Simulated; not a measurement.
# Ta2Se3: normal modes

Aim: for Ta2Se3, relax the cell and get the zone-centre phonons.

Computed with an electronic-structure code (DFT PBEsol, scalar-relativistic, plane waves, PAW, unless a step's input says otherwise).

1 further run of the same task is left out (set aside as unsound or not needed).

## Step 1: Starting point

Symmetry: P2_1/m, No. 11, monoclinic system. The conventional cell has a = 6.624 Å, b = 3.426 Å, c = 9.276 Å, α = 90.00°, β = 104.45°, γ = 90.00°. Ta (site symmetry m) has 6 Se at 2.52 to 2.76 Å as nearest neighbours. Ta (site symmetry m) has 6 Se at 2.56 to 3.07 Å and 2 Ta at 2.89 Å as nearest neighbours. Around Se (site symmetry m) lie 3 Ta at 2.52 to 2.56 Å. Se (site symmetry m) is surrounded by 5 Ta at 2.72 to 3.07 Å. Se (site symmetry m) is surrounded by 4 Ta at 2.56 to 2.76 Å.

Coordinates:

```cif
data_structure
_symmetry_space_group_name_H-M 'P2_1/m'
_symmetry_Int_Tables_number 11
_cell_length_a 6.6238
_cell_length_b 3.4256
_cell_length_c 9.2758
_cell_angle_alpha 90.000
_cell_angle_beta 104.453
_cell_angle_gamma 90.000
_cell_volume 203.81
loop_
_atom_site_label
_atom_site_type_symbol
_atom_site_symmetry_multiplicity
_atom_site_Wyckoff_symbol
_atom_site_fract_x
_atom_site_fract_y
_atom_site_fract_z
_atom_site_occupancy
Ta1 Ta 2 e 0.11310 0.75000 0.63298 1
Ta2 Ta 2 e 0.32471 0.75000 0.00099 1
Se1 Se 2 e 0.72836 0.75000 0.51194 1
Se2 Se 2 e 0.96733 0.75000 0.15770 1
Se3 Se 2 e 0.47562 0.25000 0.20496 1
```

The structure comes from the Materials Project (structure only).

## Step 2: Probe: one point at the start

Input file input.yaml:

```yaml
crystal:
  lattice:
    - [6.6238226306, 0.0, 0.0]
    - [0.0, 3.42564383, 0.0]
    - [-2.3150783561, 0.0, 8.9822369451]
  atoms:
    - { symbol: Ta, position: [0.11310352, 0.75, 0.63297809] }
    - { symbol: Ta, position: [0.88689648, 0.25, 0.36702191] }
    - { symbol: Ta, position: [0.32471343, 0.75, 0.00098772] }
    - { symbol: Ta, position: [0.67528657, 0.25, 0.99901228] }
    - { symbol: Se, position: [0.72836065, 0.75, 0.51194436] }
    - { symbol: Se, position: [0.27163935, 0.25, 0.48805564] }
    - { symbol: Se, position: [0.96733398, 0.75, 0.15770394] }
    - { symbol: Se, position: [0.03266602, 0.25, 0.84229606] }
    - { symbol: Se, position: [0.47561913, 0.25, 0.20496169] }
    - { symbol: Se, position: [0.52438087, 0.75, 0.79503831] }
basis:
  ecutwfc: 420
kpoints:
  mp_grid: { grid: [4, 6, 2] }
hamiltonian:
  xc: pbesol
scf:
  occupations: { method: gaussian, width: 0.1 }
output:
  forces: true
  stress: true
  eigenvalues: true
```

Command:

```sh
dft run input.yaml --threads 2 --pin off --max-ram 5120MiB --backend cpu --events-out ev --progress --plain --runs-dir out
```

Standard output (excerpt; [...] marks lines left out):

```text
Warning: RAYON_NUM_THREADS=2 ignored (pool sized by the plan → 2); use --threads N
[...]
Pseudopotentials: kind: paw
Pseudopotential: Ta, paw, valence charge 13, recommended cutoff 420 eV (normal), Ta.paw
Pseudopotential: Se, paw, valence charge 16, recommended cutoff 420 eV (normal), Se.paw
Functional definition: PBEsol
[...]
Crystal: 10 atoms, lattice volume = 203.815 Å³
Basis set: ecut = 420 eV, 4001 PW (Γ), exchange–correlation on 90×48×128 points (8 copies of the dense FFT grid, shifted against one another)
Bands: 89, of which v1, the nominal top of the filled ones, is band 74 counted from 1 (73 counted from 0)
Symmetry: 4 space group operations
Space group: P21/m (ITA 11), of the structure as read, at distance tolerance 5.9e-5 Å
[...]
Entropy (-TS):   -0.016805 eV (-1.681 meV/atom)
Fermi energy:    13.435523 eV
[...]
--- Forces (eV/Å), atoms counted from 1 ---
  atom   1  Ta     0.00386689    -0.00000000     0.22423575
  atom   2  Ta    -0.00386689     0.00000000    -0.22423575
  atom   3  Ta    -0.32173797     0.00000000    -0.22638759
  atom   4  Ta     0.32173797    -0.00000000     0.22638759
  atom   5  Se    -0.05776517    -0.00000000     0.04598667
  atom   6  Se     0.05776517     0.00000000    -0.04598667
  atom   7  Se     0.03643105     0.00000000     0.00370884
  atom   8  Se    -0.03643105    -0.00000000    -0.00370884
[...]
--- Stress (GPa, compression-positive) ---
       -3.103783       0.000000      -0.077784
        0.000000      -4.312766       0.000000
       -0.077784       0.000000      -3.203581
  P = ⅓ Tr σ = -3.5400 GPa (-35.400 kbar)
--- Band table (eV; the first three rows and the last of 24) ---
[...]
```

It took 10 s on 2 threads of Arm Neoverse V2, shared host; peak memory 0.69 GiB.

The probe gives pressure -3.5 GPa, largest force 0.39 eV/Å, gap on this mesh none (metal). By this gap the next run takes a mesh of 6×10×4.

(Part 1 of 3 ends here.)
